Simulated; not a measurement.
# C2H6Ge2: one molecule under many settings

How do the results and run time of C2H6Ge2 respond when the settings are drawn wide?

Computed with an electronic-structure code, Gaussian basis. Level: the settings change from run to run.

## Step 1: The geometry

An earlier PBE0-D4 in a triple-zeta def2 set relaxation fixed the geometry.

SMILES `[GeH3][C]#[C][GeH3]`, 10 atoms, charge 0, spin multiplicity 1.

Atoms are counted from 1 here; the program's logs count them from 0.

Bond lengths: Ge1–C2 1.900 Å, Ge1–H5 1.533 Å, Ge1–H6 1.533 Å, Ge1–H7 1.533 Å, C2–C3 1.212 Å, C3–Ge4 1.900 Å, Ge4–H8 1.533 Å, Ge4–H9 1.533 Å, Ge4–H10 1.533 Å. Angles: C2–Ge1–H5 108.7°, C2–Ge1–H6 108.7°, C2–Ge1–H7 108.7°, H5–Ge1–H6 110.2°, H5–Ge1–H7 110.2°, H6–Ge1–H7 110.2°, Ge1–C2–C3 180.0°, C2–C3–Ge4 180.0°, C3–Ge4–H8 108.7°, C3–Ge4–H9 108.7°, C3–Ge4–H10 108.7°, H8–Ge4–H9 110.2°, H8–Ge4–H10 110.2°, H9–Ge4–H10 110.2°.

## Step 2: r2SCAN50/STO-3G

Options: charge +1, multiplicity 2, restricted open-shell orbitals.

Contents of in.yaml:

```yaml
crystal:
  periodic: [false, false, false]
  atoms:
    - {symbol: Ge, position_ang: [0.992876, 2.283295, -0.270354]}
    - {symbol: C, position_ang: [0.245565, 0.548899, -0.065389]}
    - {symbol: C, position_ang: [-0.230791, -0.558383, 0.065586]}
    - {symbol: Ge, position_ang: [-0.976246, -2.293530, 0.270955]}
    - {symbol: H, position_ang: [0.193000, 3.041495, -1.336350]}
    - {symbol: H, position_ang: [0.911492, 3.016532, 1.073805]}
    - {symbol: H, position_ang: [2.455486, 2.140478, -0.707853]}
    - {symbol: H, position_ang: [-1.864028, -2.594961, -0.942306]}
    - {symbol: H, position_ang: [-1.810092, -2.322202, 1.557383]}
    - {symbol: H, position_ang: [0.165938, -3.312821, 0.357525]}
basis:
  gaussian: {orbitals: STO-3G}
total_charge: 1
magnetization: {spin_polarized: false, initial_magnetization: 1}
hamiltonian: {xc: {name: r2SCAN50}}
output: {forces: true}
```

Launch:

```
> dft run in.yaml --threads 4 --pin off --events-out ev --progress --plain --max-ram 10444MiB
```

Output:

```text
Functional definition: r2SCAN50
  name "r2SCAN50"
  cite "Bursch, Neugebauer, Ehlert & Grimme, J. Chem. Phys. 156, 134105 (2022) doi:10.1063/5.0086040"
  cite "Furness, Kaplan, Ning, Perdew & Sun, J. Phys. Chem. Lett. 11, 8208 (2020) doi:10.1021/acs.jpclett.0c02405"
  cite "Furness, Kaplan, Ning, Perdew & Sun, J. Phys. Chem. Lett. 11, 9248 (2020) doi:10.1021/acs.jpclett.0c03077"
  parent r2scan
  parameter a = 0.5
  parameter k0 = 0.174
  parameter k1 = 0.065
  parameter a1 = 4.9479
  exchange = (1 - a)*r2scan_x(k0 = k0, k1 = k1, a1 = a1) + a*exact_x
  correlation = r2scan_c
579 factors; integrals over basis functions are off by at most 3.2e-5 eV
mean field evaluation 1: about -113872.8875 eV, gradient 2.9e1 eV
mean field evaluation 2: about -113872.8446 eV, gradient 2.9e1 eV
mean field evaluation 4: about -113877.5482 eV, gradient 7.4e0 eV
mean field evaluation 8: about -113877.8205 eV, gradient 7.6e-2 eV
mean field evaluation 16: about -113877.8205 eV, gradient 7.7e-5 eV
mean field evaluation 32: about -113877.8205 eV, gradient 6.5e-5 eV
mean field evaluation 64: about -113877.8205 eV, gradient 5.2e-7 eV
mean field -113877.82054956 eV, -4184.9327160372 hartree, gradient 1.3e-10 eV, S^2 0.750000; 4 other end points of the search recorded, 0 dependent functions left out
the calculation of the forces begins
reference -113877.82055417 eV, -4184.9327162065 hartree; 41, 40 occupied and 11, 12 virtual orbitals, 579 factors
Total energy: -113877.82055417 eV, -4184.9327162065 hartree
Atom 0 at     0.992876     2.283295    -0.270354 Å, force     0.180818     0.886146     0.016073 eV/Å
Atom 1 at     0.245565     0.548899    -0.065389 Å, force     3.042228     6.950393    -0.852407 eV/Å
Atom 2 at    -0.230791    -0.558383     0.065586 Å, force    -2.950803    -6.990737     0.843834 eV/Å
Atom 3 at    -0.976246    -2.293530     0.270955 Å, force    -0.533787    -0.729944     0.020972 eV/Å
Atom 4 at     0.193000     3.041495    -1.336350 Å, force     0.932184    -1.217357     1.273415 eV/Å
Atom 5 at     0.911492     3.016532     1.073805 Å, force     0.055882    -1.175371    -1.611922 eV/Å
Atom 6 at     2.455486     2.140478    -0.707853 Å, force    -1.908287    -0.091135     0.541135 eV/Å
Atom 7 at    -1.864028    -2.594961    -0.942306 Å, force     1.252042     0.592391     1.437042 eV/Å
Atom 8 at    -1.810092    -2.322202     1.557383 Å, force     1.210216     0.261354    -1.561243 eV/Å
Atom 9 at     0.165938    -3.312821     0.357525 Å, force    -1.280493     1.514261    -0.106898 eV/Å
Dipole moment:     0.041730    -0.018470    -0.004419 e Å
```

Run time: 48 s. Hardware: 4 threads of Arm Neoverse V2, shared host.

Largest force 7.635 eV/Å.

## Step 3: wB97X/cc-pVTZ-DK

This run has atoms shaken by 0.03 Å, the search for lower states set to full.

Contents of in.yaml:

```yaml
crystal:
  periodic: [false, false, false]
  atoms:
    - {symbol: Ge, position_ang: [1.030803, 2.278076, -0.276756]}
    - {symbol: C, position_ang: [0.221638, 0.548893, -0.048916]}
    - {symbol: C, position_ang: [-0.232721, -0.522397, 0.047931]}
    - {symbol: Ge, position_ang: [-0.973961, -2.350899, 0.245425]}
    - {symbol: H, position_ang: [0.152866, 3.108521, -1.351760]}
    - {symbol: H, position_ang: [0.849456, 3.089501, 1.052934]}
    - {symbol: H, position_ang: [2.509104, 2.144473, -0.688544]}
    - {symbol: H, position_ang: [-1.829350, -2.586928, -0.891868]}
    - {symbol: H, position_ang: [-1.796375, -2.360991, 1.565106]}
    - {symbol: H, position_ang: [0.169994, -3.333869, 0.325588]}
basis:
  gaussian: {orbitals: cc-pVTZ-DK}
hamiltonian: {xc: {name: wB97X}}
scf: {lower_state_search: full}
```

The command is unchanged.

Output:

```text
Functional definition: wB97X
  name "wB97X"
  cite "Chai & Head-Gordon, J. Chem. Phys. 128, 084106 (2008) doi:10.1063/1.2834918"
  cite "Becke, J. Chem. Phys. 107, 8554 (1997) doi:10.1063/1.475007"
  parameter omega = 0.3/bohr
  parameter cx = 0.157706
  parameter cx1 = 0.726479
  parameter cx2 = 1.04760
  parameter cx3 = -5.70635
  parameter cx4 = 13.2794
  parameter css1 = -4.33879
  parameter css2 = 18.2308
  parameter css3 = -31.7430
  parameter css4 = 17.2901
  parameter cos1 = 2.37031
  parameter cos2 = -11.3995
  parameter cos3 = 6.58405
  parameter cos4 = -3.78132
  # The coefficients of nought are those of the uniform gas.
  exchange = spin_sum(e_x_unif_sr(omega)*poly(b97_u_x, 1 - cx, cx1, cx2, cx3, cx4)) + cx*exact_x_sr(omega)
      + exact_x_lr(omega)
  correlation = spin_sum(e_c_pw_same_spin*poly(b97_u_same, 1, css1, css2, css3, css4))
      + integral(e_c_pw_opposite_spin*poly(b97_u_opposite, 1, cos1, cos2, cos3, cos4))
1496 factors; their error is unknown
343 factors; integrals over basis functions are off by at most 7.7e-6 eV
mean field evaluation 1: about -116393.1396 eV, gradient 4.4e1 eV
mean field evaluation 2: about -116394.5616 eV, gradient 3.6e1 eV
mean field evaluation 4: about -116397.2329 eV, gradient 1.3e0 eV
mean field evaluation 8: about -116397.5662 eV, gradient 4.2e-1 eV
mean field evaluation 16: about -116393.4652 eV, gradient 4.4e1 eV
mean field -116397.56631235 eV, -4277.5316648746 hartree, gradient 6.4e-5 eV, S^2 0.000000; 0 other end points of the search recorded, 0 dependent functions left out
reference -116397.56626718 eV, -4277.5316632149 hartree; 41, 41 occupied and 189, 189 virtual orbitals, 1496 factors
Total energy: -116397.56626718 eV, -4277.5316632149 hartree
Relativity: scalar
```

Run time: 7.5 s. Hardware: 4 threads of Arm Neoverse V2, shared host; peak memory 0.73 GiB.

## Step 4: PBE0/STO-3G

Options: coordinates scaled by 0.92, D3(BJ) dispersion, relativity set to none, the search for lower states set to full.

Contents of in.yaml:

```yaml
crystal:
  periodic: [false, false, false]
  atoms:
    - {symbol: Ge, position_ang: [0.913446, 2.100631, -0.248726]}
    - {symbol: C, position_ang: [0.225920, 0.504987, -0.060158]}
    - {symbol: C, position_ang: [-0.212328, -0.513713, 0.060339]}
    - {symbol: Ge, position_ang: [-0.898146, -2.110048, 0.249278]}
    - {symbol: H, position_ang: [0.177560, 2.798175, -1.229442]}
    - {symbol: H, position_ang: [0.838572, 2.775210, 0.987900]}
    - {symbol: H, position_ang: [2.259047, 1.969240, -0.651224]}
    - {symbol: H, position_ang: [-1.714905, -2.387364, -0.866922]}
    - {symbol: H, position_ang: [-1.665285, -2.136425, 1.432792]}
    - {symbol: H, position_ang: [0.152663, -3.047796, 0.328923]}
basis:
  gaussian: {orbitals: STO-3G}
hamiltonian: {xc: {name: PBE0}, dispersion: d3bj, pseudopotentials: {relativity: none}}
scf: {lower_state_search: full}
```

The command is unchanged.

Output:

```text
Functional definition: PBE0
  name "PBE0"
  cite "Adamo & Barone, J. Chem. Phys. 110, 6158 (1999) doi:10.1063/1.478522"
  cite "Perdew, Burke & Ernzerhof, Phys. Rev. Lett. 77, 3865 (1996) doi:10.1103/PhysRevLett.77.3865"
  parent pbe
  parameter a = 0.25
  parameter kappa = 0.804
  parameter beta = 0.06672455060314922
  exchange = (1 - a)*pbe_x(kappa = kappa, mu = beta*pi^2/3) + a*exact_x
  correlation = pbe_c(beta = beta)
585 factors; integrals over basis functions are off by at most 3.9e-5 eV
mean field evaluation 1: about -113852.2913 eV, gradient 7.4e1 eV
mean field evaluation 2: about -113852.2752 eV, gradient 7.4e1 eV
mean field evaluation 4: about -113864.8119 eV, gradient 3.6e0 eV
mean field evaluation 8: about -113864.8626 eV, gradient 7.1e-2 eV
mean field -113864.86259999 eV, -4184.4565201737 hartree, gradient 3.4e-5 eV, S^2 0.000000; 0 other end points of the search recorded, 0 dependent functions left out
reference -113864.86261729 eV, -4184.4565208094 hartree; 41, 41 occupied and 11, 11 virtual orbitals, 585 factors
Total energy: -113865.05170375 eV, -4184.4634696087 hartree
```

It took 0.55 s on 4 threads of Arm Neoverse V2, shared host.

## Step 5: wB97/def2-SVP

Options: finite nuclei, high accuracy, the search for lower states set to light.

Contents of in.yaml:

```yaml
crystal:
  periodic: [false, false, false]
  atoms:
    - {symbol: Ge, position_ang: [0.992876, 2.283295, -0.270354]}
    - {symbol: C, position_ang: [0.245565, 0.548899, -0.065389]}
    - {symbol: C, position_ang: [-0.230791, -0.558383, 0.065586]}
    - {symbol: Ge, position_ang: [-0.976246, -2.293530, 0.270955]}
    - {symbol: H, position_ang: [0.193000, 3.041495, -1.336350]}
    - {symbol: H, position_ang: [0.911492, 3.016532, 1.073805]}
    - {symbol: H, position_ang: [2.455486, 2.140478, -0.707853]}
    - {symbol: H, position_ang: [-1.864028, -2.594961, -0.942306]}
    - {symbol: H, position_ang: [-1.810092, -2.322202, 1.557383]}
    - {symbol: H, position_ang: [0.165938, -3.312821, 0.357525]}
basis:
  gaussian: {orbitals: def2-SVP, nuclear_model: gaussian}
hamiltonian: {xc: {name: wB97}}
accuracy: high
scf: {lower_state_search: light}
output: {forces: true}
```

Same command.

Output:

```text
Functional definition: wB97
  name "wB97"
  cite "Chai & Head-Gordon, J. Chem. Phys. 128, 084106 (2008) doi:10.1063/1.2834918"
  cite "Becke, J. Chem. Phys. 107, 8554 (1997) doi:10.1063/1.475007"
  parameter omega = 0.4/bohr
  parameter cx1 = 1.13116
  parameter cx2 = -2.74915
  parameter cx3 = 12.0900
  parameter cx4 = -5.71642
  parameter css1 = -2.55352
  parameter css2 = 11.8926
  parameter css3 = -26.9452
  parameter css4 = 17.0927
  parameter cos1 = 3.99051
  parameter cos2 = -17.0066
  parameter cos3 = 1.07292
  parameter cos4 = 8.88211
  # The coefficients of nought are those of the uniform gas.
  exchange = spin_sum(e_x_unif_sr(omega)*poly(b97_u_x, 1, cx1, cx2, cx3, cx4)) + exact_x_lr(omega)
  correlation = spin_sum(e_c_pw_same_spin*poly(b97_u_same, 1, css1, css2, css3, css4))
      + integral(e_c_pw_opposite_spin*poly(b97_u_opposite, 1, cos1, cos2, cos3, cos4))
2588 factors; integrals over basis functions are off by at most 9.3e-9 eV
658 factors; integrals over basis functions are off by at most 2.3e-9 eV
mean field evaluation 1: about -115195.0605 eV, gradient 3.5e1 eV
mean field evaluation 2: about -115196.4256 eV, gradient 2.8e1 eV
mean field evaluation 4: about -115197.6694 eV, gradient 1.2e0 eV
mean field evaluation 8: about -115197.6912 eV, gradient 2.9e-3 eV
mean field evaluation 16: about -115197.6912 eV, gradient 1.4e-6 eV
mean field -115197.69123635 eV, -4233.4370691362 hartree, gradient 4.8e-8 eV, S^2 0.000000; 0 other end points of the search recorded, 0 dependent functions left out
the calculation of the forces begins
reference -115197.69123517 eV, -4233.4370690929 hartree; 41, 41 occupied and 81, 81 virtual orbitals, 2588 factors
Total energy: -115197.69123517 eV, -4233.4370690929 hartree
Atom 0 at     0.992876     2.283295    -0.270354 Å, force     0.079402     0.184414    -0.021803 eV/Å
Atom 1 at     0.245565     0.548899    -0.065389 Å, force     0.254420     0.590876    -0.069841 eV/Å
Atom 2 at    -0.230791    -0.558383     0.065586 Å, force    -0.254236    -0.590956     0.069881 eV/Å
Atom 3 at    -0.976246    -2.293530     0.270955 Å, force    -0.079194    -0.184503     0.021805 eV/Å
Atom 4 at     0.193000     3.041495    -1.336350 Å, force     0.041252    -0.026089     0.048596 eV/Å
Atom 5 at     0.911492     3.016532     1.073805 Å, force     0.007772    -0.024778    -0.063816 eV/Å
Atom 6 at     2.455486     2.140478    -0.707853 Å, force    -0.064136     0.016219     0.019287 eV/Å
Atom 7 at    -1.864028    -2.594961    -0.942306 Å, force     0.037323     0.004817     0.057708 eV/Å
Atom 8 at    -1.810092    -2.322202     1.557383 Å, force     0.034819    -0.007987    -0.058895 eV/Å
Atom 9 at     0.165938    -3.312821     0.357525 Å, force    -0.057422     0.037988    -0.002922 eV/Å
Dipole moment:     0.000187    -0.000075     0.000043 e Å
```

Wall time 11 s (4 threads of Arm Neoverse V2, shared host); peak memory 0.67 GiB.

Largest force 0.647 eV/Å, dipole 0.00 D.

[end of part 1 of 2]
